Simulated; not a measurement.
# Ge: Fe on a Ge site, part 2 of 3

What does Fe on a Ge site do to the electrons of Ge (Fd-3m host)? The defect is relaxed in a supercell and its densities are compared with the perfect crystal's.

DFT PBE, scalar-relativistic, plane waves, PAW. The steps go on from the part before.

## 4. The neutral defect

input.yaml

```yaml
crystal:
  lattice:
    - [0.0, 8.48673, 8.48673]
    - [8.48673, 0.0, 8.48673]
    - [8.48673, 8.48673, 0.0]
  atoms:
    - { symbol: Fe, position: [-7.02489e-05, -0.0005112089, 0.0002679081], spin: 0.2 }
    - { symbol: Ge, position: [-0.0003542063, -0.000520135, 0.3316029707] }
    - { symbol: Ge, position: [-0.0004110913, -0.0004904506, 0.6695394718] }
    - { symbol: Ge, position: [-0.0002005289, 0.3309684445, -0.0001238786] }
    - { symbol: Ge, position: [0.0003809715, 0.332948169, 0.3336044623] }
    - { symbol: Ge, position: [-0.0003680233, 0.3311943327, 0.6695543705] }
    - { symbol: Ge, position: [-0.0004506813, 0.6690308629, -3.8447e-06] }
    - { symbol: Ge, position: [-0.0005390014, 0.669246221, 0.3317848243] }
    - { symbol: Ge, position: [-0.0003512409, 0.6666476759, 0.666992985] }
    - { symbol: Ge, position: [0.3314509209, -0.0005075791, -0.0002052982] }
    - { symbol: Ge, position: [0.3331370681, 0.0002668867, 0.3335499881] }
    - { symbol: Ge, position: [0.3313269956, -0.0004783337, 0.6695698185] }
    - { symbol: Ge, position: [0.3331981759, 0.3330686056, 0.0005930963] }
    - { symbol: Ge, position: [0.3330906059, 0.332934658, 0.3335616818] }
    - { symbol: Ge, position: [0.3333585833, 0.333242097, 0.6668476367] }
    - { symbol: Ge, position: [0.3313087804, 0.6691028127, -1.04414e-05] }
    - { symbol: Ge, position: [0.3333687647, 0.6665197598, 0.333604069] }
    - { symbol: Ge, position: [0.3332343831, 0.6665351144, 0.6669935861] }
    - { symbol: Ge, position: [0.6692111126, -0.0004729737, -0.0002389415] }
    - { symbol: Ge, position: [0.6692845343, -0.0004768701, 0.3315935038] }
    - { symbol: Ge, position: [0.6667561779, -0.0003751721, 0.6668333109] }
    - { symbol: Ge, position: [0.6692758432, 0.3311452575, -0.0001690583] }
    - { symbol: Ge, position: [0.6666376773, 0.3332058453, 0.3335760692] }
    - { symbol: Ge, position: [0.6666225081, 0.333191267, 0.6668601716] }
    - { symbol: Ge, position: [0.6669374364, 0.6666055484, -0.0004874933] }
    - { symbol: Ge, position: [0.6665423232, 0.6665501538, 0.3335680402] }
    - { symbol: Ge, position: [0.6666451866, 0.6666315823, 0.6669255019] }
    - { symbol: Ge, position: [0.0772368628, 0.0769363353, 0.0773178995], spin: 0.2 }
    - { symbol: Ge, position: [0.0830928905, 0.082867499, 0.4171596799] }
    - { symbol: Ge, position: [0.0772284267, 0.0770500686, 0.7684481747], spin: 0.2 }
    - { symbol: Ge, position: [0.08305159, 0.4165459536, 0.0835049884] }
    - { symbol: Ge, position: [0.0830586868, 0.416695461, 0.417219947] }
    - { symbol: Ge, position: [0.083236444, 0.4165591808, 0.7502153533] }
    - { symbol: Ge, position: [0.0772183617, 0.7676627306, 0.0777625661], spin: 0.2 }
    - { symbol: Ge, position: [0.0832853743, 0.7498885482, 0.4169484888] }
    - { symbol: Ge, position: [0.0831526807, 0.7498773571, 0.7503297985] }
    - { symbol: Ge, position: [0.4167857963, 0.0829159095, 0.0834614479] }
    - { symbol: Ge, position: [0.4168847607, 0.0828909734, 0.4171920032] }
    - { symbol: Ge, position: [0.4167322478, 0.0831321583, 0.7501626316] }
    - { symbol: Ge, position: [0.4168162899, 0.4166578172, 0.08350234] }
    - { symbol: Ge, position: [0.4165420087, 0.416443359, 0.4167500363] }
    - { symbol: Ge, position: [0.4165659591, 0.4164772137, 0.7504553054] }
    - { symbol: Ge, position: [0.4168330315, 0.7497970807, 0.0834361579] }
    - { symbol: Ge, position: [0.4165014687, 0.7501316551, 0.4168964347] }
    - { symbol: Ge, position: [0.4165601404, 0.749904104, 0.7503533525] }
    - { symbol: Ge, position: [0.7681259891, 0.0771102121, 0.0773996473], spin: 0.2 }
    - { symbol: Ge, position: [0.7500449549, 0.0831186503, 0.4168300668] }
    - { symbol: Ge, position: [0.7499788131, 0.0831028933, 0.7501383081] }
    - { symbol: Ge, position: [0.7500894115, 0.4164554961, 0.0834031316] }
    - { symbol: Ge, position: [0.7502301786, 0.416476504, 0.416782367] }
    - { symbol: Ge, position: [0.7500132368, 0.4165416033, 0.7501946716] }
    - { symbol: Ge, position: [0.7498808313, 0.7498354174, 0.0834192484] }
    - { symbol: Ge, position: [0.7498579957, 0.749949689, 0.4168905821] }
    - { symbol: Ge, position: [0.7500075849, 0.7499741866, 0.7498523897] }
magnetization:
  spin_polarized: true
basis:
  ecutwfc: 420
  fft_grid_basis: typed
kpoints:
  mp_grid: { grid: [1, 1, 1] }
hamiltonian:
  xc: pbe
  pseudopotentials: { kind: paw }
scf:
  occupations: { method: gaussian, width: 0.05 }
output:
  forces: true
  stress: false
  eigenvalues: true
  bader: true
  write_density: true
  volumetric_format: npy
  populations: true
```

Started as:

```
dft run input.yaml --threads 8 --pin off --max-ram 16384MiB --backend cpu --events-out ev --progress --plain --runs-dir out
```

The log of the run:

```text
Warning: RAYON_NUM_THREADS=8 ignored (pool sized by the plan → 8); use --threads N
[... 9 set-up lines as earlier in the session ...]
Crystal: 54 atoms, lattice volume = 1222.506 Å³
Basis set: ecut = 420 eV, 23973 PW (Γ), exchange–correlation on 162×162×162 points (8 copies of the dense FFT grid, shifted against one another)
Bands: 456, of which v1, the nominal top of the filled ones, is band 379 counted from 1 (378 counted from 0)
[... 2 set-up lines as earlier in the session ...]
Magnetic group: BNS 1.1 (UNI 1), of the structure as read, at distance tolerance 1.1e-4 Å
k-points: 1
[... 6 set-up lines as earlier in the session ...]
Starting moments: Σ|m| = 1 μB on 5 of 54 sites
[... 2 set-up lines as earlier in the session ...]
iter 1 solved again at ethr=2.26e-3 eV; its pass at ethr=3.10e-3 eV (dr2=1.72e1 eV) is discarded
SCF iter   1: F=—  HF=-232089.861201 eV  |F-HF|=—  |Δ(HF+E_count)|=         —  Δρ=1.99e-2 (↑1.94e-2 ↓1.99e-2)  dr2=1.74e1  dr2_m=5.58e-2  M=0.000 μB ∫|m|=0.172 μB  β_m=0.30  ethr=2.26e-3  ⟨swp⟩=1.0  Hψ=4136  notcnv=0
Mixer restart at iter 1: flushing history
preconditioner: auto → Resta (q_TF=auto, 2.519 Å⁻¹)  ε∞=2.7  [insulator: Δε(μ)=0.337 eV  Ē_g=22.184 eV  σ=0.050 eV  W_gap=1.00  n_scr=330 (ndim 8)  ℏωp=29.1 eV  f_vac=0.000  D(μ)=0.00/eV (n_scr^D=0)  ε∞_Penn≈2.7]
spin=Collinear: Resta preconditioning applied to the charge; magnetization (m = ρ↑ − ρ↓) channel mixes plain (no charge-response kernel on spin).
[... 13 lines left out ...]
SCF iter  14: F=—  HF=-232094.973268 eV  |F-HF|=—  |Δ(HF+E_count)|=   3.84e-8  Δρ=1.76e-6 (↑1.16e-6 ↓1.76e-6)  dr2=1.13e-7  dr2_m=1.11e-9  M=0.000 μB ∫|m|=0.000 μB  β_m=0.70  ethr=5.15e-11  ⟨swp⟩=2.0  Hψ=1665  notcnv=0  defer=126
SCF iter  15: F=—  HF=-232094.973268 eV  |F-HF|=—  |Δ(HF+E_count)|=   7.33e-9  Δρ=4.56e-7 (↑4.56e-7 ↓2.93e-7)  dr2=1.21e-8  dr2_m=2.25e-10  M=0.000 μB ∫|m|=0.000 μB  β_m=0.73  ethr=1.49e-11  ⟨swp⟩=2.0  Hψ=1670  notcnv=0  defer=126
SCF iter  16: F=-232094.973268 eV  HF=-232094.973268 eV  |F-HF|=1.40e-9  |Δ(HF+E_count)|=   8.38e-9  Δρ=1.96e-7 (↑1.96e-7 ↓1.24e-7)  dr2=1.99e-9  dr2_m=2.10e-11  M=0.000 μB ∫|m|=0.000 μB  ethr=1.60e-12  ⟨swp⟩=8.0  Hψ=3679  notcnv=0
SCF 1 converged in 16 iterations: F = -232094.973268 eV  dr2 = 1.99e-9
iteration 16: the least curvature of the free energy that was read at this close is 0.280 (0.369 in the run's own bands): not negative
WARN: the starting moments were not kept: the SCF closed with an absolute magnetisation of 2.2e-5 μB, where they sum to 1 μB in size (5 sites). That is at most 0.1 of that sum. Measured as dr2_m measures the in/out step, that magnetisation stands 1.7e-10 eV from none, at or under the dr2_threshold of 1.0e-7 eV: it is no larger than a step whose dr2_m would equal this threshold. The system may hold no moment; this SCF shows only that its start led to no more than that. To try another start: raise the starting moments (crystal.atoms[].spin, magnetization.per_species, magnetization.initial_magnetization, or on a non-collinear deck that types none of these the spinor_matrix: blocks that start its atoms; where the total moment is fixed, keep their sum and leave initial_magnetization as it is; typed ones take the place of any that the run laid by itself, positive ones on a crystal's lanthanoids without a Hubbard term where scf.initial_density.shell_occupations: [] is typed) or, if the notice of its spin-set hold's release reads "site moments contracting" or "site moments show no strong build", lengthen the hold (scf.mixing.spin_hold: { on: { confirm: 4 } }). Each may lead to a state that holds a moment. A second SCF, from the converged charge density, with the starting moments and any scf.initial_density.shell_occupations laid on it anew, would have followed, and was not run: the deck does not ask for one (magnetization.retry_lost_moments is false, the default). To let it run, set magnetization.retry_lost_moments: true and run the deck again, where that key's refused combinations let it; where memory then withholds it, that run's warning says so.
SCF converged after 16 iterations
Magnetization: 0.0000 μB (379.0000 up, 379.0000 down)
Absolute magnetization: 0.0000 μB (∫|ρ↑−ρ↓|, with the PAW one-centre terms)
Spin contamination: 0.0000 ħ² per cell (⟨S²⟩ above its minimum at these occupations)
Per-site moments (μB) at R_I (Å): [(9.622864878633179e-6, 0.9370327387087622), (-9.775912498845205e-8, 1.0090049683025744), (-9.800332282548285e-8, 1.0090827907649047), (-9.366198359570794e-8, 1.0092907682011287), (1.1973090452517914e-8, 1.0107548259219898), (-8.601337763408177e-8, 1.0091147483866905), (-8.785942122615777e-8, 1.0092976138920722), (-7.945842941605639e-8, 1.009044267168271), (-1.031024846434486e-7, 1.0091377141020839), (-8.58237293863988e-8, 1.0091648136526126), (1.0010995780573585e-8, 1.010647449149537), (-9.007981520277649e-8, 1.0090765069963148), (1.1223671826705226e-8, 1.011060183669865), (1.142709270412046e-8, 1.0107209402113224), (-3.8287609851820136e-8, 1.0107903939251357), (-8.420233103447363e-8, 1.009177818423427), (-3.682557625239578e-8, 1.0107371663546683), (-3.310775221646951e-8, 1.0108073870900005), (-8.579214174754856e-8, 1.0091250785142336), (-8.895598532363651e-8, 1.0089328642896218), (-1.0476754947806992e-7, 1.0091751962824134), (-8.931177935284045e-8, 1.0091833651547997), (-3.254838660798632e-8, 1.0108683107259573), (-3.525514084839821e-8, 1.010816183535986), (-1.0145701044664016e-7, 1.0092133641804455), (-3.6337267479086466e-8, 1.0107396423813062), (-9.91313735464215e-8, 1.0090997264650186), (-4.5677647987156406e-7, 0.9370356017028575), (-1.505422615805277e-7, 1.0107708330616794), (-4.537794594771104e-7, 0.9370972426069865), (-1.5408537995089122e-7, 1.01099369465757), (-1.600639259697799e-7, 1.0107209402113224), (-5.621287339403409e-9, 1.0091611511779925), (-4.6343178150239845e-7, 0.9371222989809382), (-6.0338125552332775e-9, 1.0090049683025744), (-7.78814644326402e-9, 1.0091624954792766), (-1.5986706835050342e-7, 1.0109496233419673), (-1.4997095269781824e-7, 1.010647449149537), (-5.444855539634148e-9, 1.0090765069963148), (-1.4884606152993723e-7, 1.0108319139426523), (-7.181640062125396e-10, 1.0108973030591368), (-9.218740268404737e-10, 1.0107903939251357), (-7.536430832243736e-9, 1.0093045912140872), (-3.5049102927906897e-9, 1.0107371663546683), (-7.652944860620179e-9, 1.0091026102832026), (-4.5593096933365507e-7, 0.9370327387087622), (-6.135755450101898e-9, 1.0090020627816216), (-7.318727046188496e-9, 1.0090827907649047), (-6.564618933456847e-9, 1.0094205612435623), (-3.5657304177709046e-9, 1.0108683107259573), (-7.837760947624312e-9, 1.0091147483866905), (-7.1065698256583755e-9, 1.0093125475368736), (-6.065276278251346e-9, 1.0089328642896218), (8.730220919761591e-8, 1.0090997264650186)]
Free energy (F): -232094.973268 eV
Harris-Foulkes:  -232094.973268 eV  (|F-HF|=1.40e-9)
Internal energy: -232094.973268 eV  (E = F + TS)
E sigma→0 (E₀):  -232094.973268 eV
Fermi energy:    8.539171 eV
--- Per-component energies (eV) ---
  E_band       = -8204.943058
  E_kinetic    = 6297.395328
  E_local      = -134453.097442  (includes V_loc(G=0)·N_el)
  E_nonlocal   = 22447.506425
  E_hartree    = 59033.988244
  E_xc         = -4119.999378
  E_vxc        = -3574.224872  (∫ρ·V_xc dr)
  E_paw        = -108477.102236  (= ΣΔE_a)
  E_vpaw       = -16990.521920  (= ΣTr[D̂ρ^β])
  E_aug_tail   = 0.019338  (compensation charges beyond the density's cutoff)
  E_ewald      = -72823.683547
  E_smearing   = -0.000000  (= −TS)
  E_closure    = -0.000000  (closes the sum)
  Σ components = -232094.973268   (vs F -232094.973268, Δ=0.00e0)
--- Forces (eV/Å), atoms counted from 1 ---
  atom   1  Fe     0.00707821     0.00091441     0.00961227
  atom   2  Ge     0.00678243     0.00791015     0.01750713
  atom   3  Ge    -0.01517185    -0.01128332     0.00789545
  atom   4  Ge     0.02337870     0.00086933     0.01360873
  atom   5  Ge    -0.01463851     0.00520473     0.01226084
  atom   6  Ge    -0.00812570    -0.01050487     0.01277709
  atom   7  Ge    -0.01565551     0.00813308    -0.01875252
  atom   8  Ge    -0.02061588     0.02206279    -0.01820021
  atom   9  Ge    -0.01123172     0.00986688     0.00926877
  atom  10  Ge     0.01074885     0.01591938     0.00582584
  atom  11  Ge     0.00441398    -0.01305921     0.00970689
  atom  12  Ge    -0.01328579    -0.00957018     0.01227350
  atom  13  Ge     0.01642988     0.01587607    -0.01926912
  atom  14  Ge    -0.01012613    -0.01100185    -0.00419191
  atom  15  Ge    -0.00216972    -0.00525849    -0.01408451
  atom  16  Ge    -0.01253060     0.01959903    -0.00891883
  atom  17  Ge    -0.00757323    -0.01724315     0.00221673
  atom  18  Ge     0.00990960    -0.00315550     0.00126840
  atom  19  Ge     0.00958359    -0.00782662    -0.01931980
  atom  20  Ge     0.01099081    -0.01764924    -0.01057904
  atom  21  Ge     0.00590539    -0.00818898     0.00591791
  atom  22  Ge     0.02331876    -0.01129189    -0.00542989
  atom  23  Ge    -0.01669521    -0.00792474     0.00451183
  atom  24  Ge    -0.00116963     0.01062120     0.00282397
  atom  25  Ge     0.01423754     0.01490087    -0.01796823
  atom  26  Ge    -0.00692487    -0.00472085     0.01383138
  atom  27  Ge    -0.00805382    -0.00806535    -0.00982774
  atom  28  Ge     0.00655487     0.01874399     0.00392309
  atom  29  Ge     0.00319666    -0.00187994    -0.03028133
  atom  30  Ge    -0.00457398    -0.00740379     0.00615372
  atom  31  Ge    -0.00361909    -0.03196400     0.00637965
  atom  32  Ge     0.03515710    -0.00644348     0.00294355
  atom  33  Ge     0.01297271    -0.00804339     0.00902464
  atom  34  Ge    -0.00641106     0.00254342    -0.00267038
  atom  35  Ge     0.01280469     0.00889972    -0.01489160
  atom  36  Ge    -0.00871637    -0.01125276    -0.01580289
  atom  37  Ge    -0.03194468    -0.00629371     0.00677828
  atom  38  Ge     0.00112034     0.03139420     0.00063104
  atom  39  Ge    -0.00789232     0.01257622     0.00957316
  atom  40  Ge    -0.00754310    -0.00603585     0.03231257
  atom  41  Ge     0.02462732     0.02743120     0.02115331
  atom  42  Ge    -0.02029072    -0.01995833     0.02009050
  atom  43  Ge    -0.01026153     0.00542315     0.01335462
  atom  44  Ge    -0.01889707     0.02396190    -0.02309689
  atom  45  Ge    -0.01107563     0.01523951     0.01244465
  atom  46  Ge     0.00430294    -0.00430041    -0.01309106
  atom  47  Ge     0.01246242     0.01243044    -0.01090469
  atom  48  Ge    -0.00877759    -0.00850078    -0.01186019
  atom  49  Ge     0.00672554    -0.01248969     0.01389271
  atom  50  Ge     0.02273248    -0.01910542    -0.02436560
  atom  51  Ge     0.01391826    -0.00999666     0.01027058
  atom  52  Ge    -0.01217207    -0.01220503    -0.00425485
  atom  53  Ge     0.01285759     0.01626904    -0.00992002
  atom  54  Ge     0.00393195     0.00582627    -0.00255247
  max |Σ_I F_I| component: 9.69e-7 eV/Å
--- Band table (eV) ---
[... 2 lines left out ...]
--- Löwdin populations: 54 sites ---
  site symbol       q [e]    m [muB]
     0     Fe     15.7875     0.0000
     1     Ge     13.9879    -0.0000
     2     Ge     13.9878    -0.0000
     3     Ge     13.9878    -0.0000
     4     Ge     13.9885     0.0000
     5     Ge     13.9877    -0.0000
     6     Ge     13.9878    -0.0000
     7     Ge     13.9877    -0.0000
     8     Ge     13.9576    -0.0000
     9     Ge     13.9879    -0.0000
    10     Ge     13.9884     0.0000
    11     Ge     13.9877    -0.0000
    12     Ge     13.9886     0.0000
    13     Ge     13.9885     0.0000
    14     Ge     13.9787    -0.0000
    15     Ge     13.9877    -0.0000
    16     Ge     13.9788    -0.0000
    17     Ge     13.9787    -0.0000
    18     Ge     13.9879    -0.0000
    19     Ge     13.9878    -0.0000
    20     Ge     13.9574    -0.0000
    21     Ge     13.9877    -0.0000
    22     Ge     13.9788    -0.0000
    23     Ge     13.9787    -0.0000
    24     Ge     13.9576    -0.0000
    25     Ge     13.9788    -0.0000
    26     Ge     13.9577    -0.0000
    27     Ge     14.0449    -0.0000
    28     Ge     13.9590    -0.0000
    29     Ge     14.0449    -0.0000
    30     Ge     13.9591    -0.0000
    31     Ge     13.9589    -0.0000
    32     Ge     13.9809     0.0000
    33     Ge     14.0453    -0.0000
    34     Ge     13.9806    -0.0000
    35     Ge     13.9806    -0.0000
    36     Ge     13.9590    -0.0000
    37     Ge     13.9590    -0.0000
    38     Ge     13.9808     0.0000
    39     Ge     13.9590    -0.0000
    40     Ge     13.9756     0.0000
    41     Ge     13.9756     0.0000
    42     Ge     13.9808    -0.0000
    43     Ge     13.9755     0.0000
    44     Ge     13.9805    -0.0000
    45     Ge     14.0451    -0.0000
    46     Ge     13.9806    -0.0000
    47     Ge     13.9807    -0.0000
    48     Ge     13.9809    -0.0000
    49     Ge     13.9756     0.0000
    50     Ge     13.9807    -0.0000
    51     Ge     13.9807    -0.0000
    52     Ge     13.9804    -0.0000
    53     Ge     13.9760     0.0000
  spilling = 0.001480 (of n_electrons = 758.000000)
--- Bader charges: 54 sites ---
  site symbol  charge [e]  shift [e]    m [muB]
     0     Fe      0.0169     0.0038     0.0000
     1     Ge     -0.0086     0.0001     0.0000
     2     Ge     -0.0086     0.0001     0.0000
     3     Ge     -0.0086     0.0001     0.0000
     4     Ge     -0.0222     0.0000     0.0000
     5     Ge     -0.0086     0.0001     0.0000
     6     Ge     -0.0088     0.0001     0.0000
     7     Ge     -0.0088     0.0001     0.0000
     8     Ge      0.0230     0.0000     0.0000
     9     Ge     -0.0088     0.0001     0.0000
    10     Ge     -0.0220     0.0000     0.0000
    11     Ge     -0.0085     0.0001     0.0000
    12     Ge     -0.0225     0.0000     0.0000
    13     Ge     -0.0222     0.0000     0.0000
    14     Ge     -0.0005     0.0000     0.0000
    15     Ge     -0.0086     0.0001     0.0000
    16     Ge     -0.0005     0.0000     0.0000
    17     Ge     -0.0004     0.0000     0.0000
    18     Ge     -0.0088     0.0001     0.0000
    19     Ge     -0.0085     0.0001     0.0000
    20     Ge      0.0233     0.0000     0.0000
    21     Ge     -0.0087     0.0001     0.0000
    22     Ge     -0.0005     0.0000     0.0000
    23     Ge     -0.0004     0.0000     0.0000
    24     Ge      0.0229     0.0000     0.0000
    25     Ge     -0.0005     0.0000     0.0000
    26     Ge      0.0230     0.0000     0.0000
    27     Ge      0.0231     0.0004     0.0000
    28     Ge      0.0136     0.0001     0.0000
    29     Ge      0.0228     0.0004     0.0000
    30     Ge      0.0132     0.0001     0.0000
    31     Ge      0.0136     0.0001     0.0000
    32     Ge     -0.0093     0.0000     0.0000
    33     Ge      0.0218     0.0004     0.0000
    34     Ge     -0.0089     0.0000     0.0000
    35     Ge     -0.0089     0.0000     0.0000
    36     Ge      0.0133     0.0001     0.0000
    37     Ge      0.0136     0.0001     0.0000
    38     Ge     -0.0092     0.0000     0.0000
    39     Ge      0.0133     0.0001     0.0000
    40     Ge      0.0059     0.0000     0.0000
    41     Ge      0.0060     0.0000     0.0000
    42     Ge     -0.0093     0.0000     0.0000
    43     Ge      0.0061     0.0000     0.0000
    44     Ge     -0.0088     0.0000     0.0000
    45     Ge      0.0225     0.0004     0.0000
    46     Ge     -0.0090     0.0000     0.0000
    47     Ge     -0.0090     0.0000     0.0000
    48     Ge     -0.0095     0.0000     0.0000
    49     Ge      0.0060     0.0000     0.0000
    50     Ge     -0.0090     0.0000     0.0000
    51     Ge     -0.0091     0.0000     0.0000
    52     Ge     -0.0087     0.0000     0.0000
    53     Ge      0.0008     0.0000     0.0000
  estimated error of the sums over rays = 5.9e-4 e
```

Wall time 3.7 min (8 threads of Arm Neoverse V2, shared host); peak memory 3.2 GiB.

Density of the defect cell less that of the perfect one in a lattice plane of the grid's cell (edges 12.00 and 12.00 Å, at 0.000 of the third edge), which holds Fe and Ge.

Ten even steps from ' ' (-17.53 e/Å³) to '@' (2.76 e/Å³):
```
@@@@%%%%%%%%%%%%%%%%%%%%%%%%%%%%%%%%%%%%%%%%%%%%
%%%%%%%%%%%%%%%%%%%%%%%%%%%%%%%%%%%%%%%%%%%%%%%%
%%%%%%%%%%%%%%%%%%%%%%%%%%%%%%%%%%%%%%%%%%%%%%%%
%%%%%%%%%%%%%%%%%%%%%%%%%%%%%%%%%%%%%%%%%%%%%%%%
%%%%%%%%%%%%%%%%%%%%%%%%%%%%%%%%%%%%%%%%%%%%%%%%
@@%%%%%%%%%%%%@@@@%%%%%%%%%%%%%%%%%%%%%%%%%%%%@@
##%%%%%%%%%%%%%%##%%%%%%%%%%%%%%%%%%%%%%%%%%%%%%
%%%%%%%%%%%%%%%%%%%%%%%%%%%%%%%%%%%%%%%%%%%%%%%%
%%%%%%%%%%%%%%%%%%%%%%%%%%%%%%%%%%%%%%%%%%%%%%%%
%%%%%%%%%%%%%%%%%%%%%%%%%%%%%%%%%%%%%%%%%%%%%%%%
%%%%%%%%%%%%%%%%%%%%%%%%%%%%%%%%%%%%%%%%%%%%%%%%
%%%%%%%%%%%%%%%%%%%%%%%%%%%%%%%%%%%%%%%%%%%%%%%%
##%%%%%%%%%%%%%%%%%%%%%%%%%%%%##%%%%%%%%%%%%%%%%
@@%%%%%%%%%%%%%%%%%%%%%%%%%%%%%%@@@@%%%%%%%%%%%%
%%%%%%%%%%%%%%%%%%%%%%%%%%%%%%%%%%%%%%%%%%%%%%%%
%%%%%%%%%%%%%%%%%%%%%%%%%%%%%%%%%%%%%%%%%%%%%%%%
%%%%%%%%%%%%%%%%%%%%%%%%%%%%%%%%%%%%%%%%%%%%%%%%
%%%%%%%%%%%%%%%%%%%%%%%%%%%%%%%%%%%%%%%%%%%%%%%%
@@%%%%%%%%%%%%%%%%%%%%%%%%%%%%%%%%%%%%%%%%%%%%@@
  @@%%%%%%%%%%@@%%%%%%%%%%%%%%%%%%@@%%%%%%%%%%@@
```
Columns run along the first of these edges and rows up along the second, over one cell in 24 and 20 even steps from the bottom left corner. Atoms in the plane (fractional): Fe at (1.00, 0.00), Ge at (1.00, 0.33), Ge at (1.00, 0.67), Ge at (0.33, 1.00), Ge at (0.33, 0.33), Ge at (0.33, 0.67), Ge at (0.67, 1.00), Ge at (0.67, 0.33), Ge at (0.67, 0.67).

(Continued in part 3 of 3.)
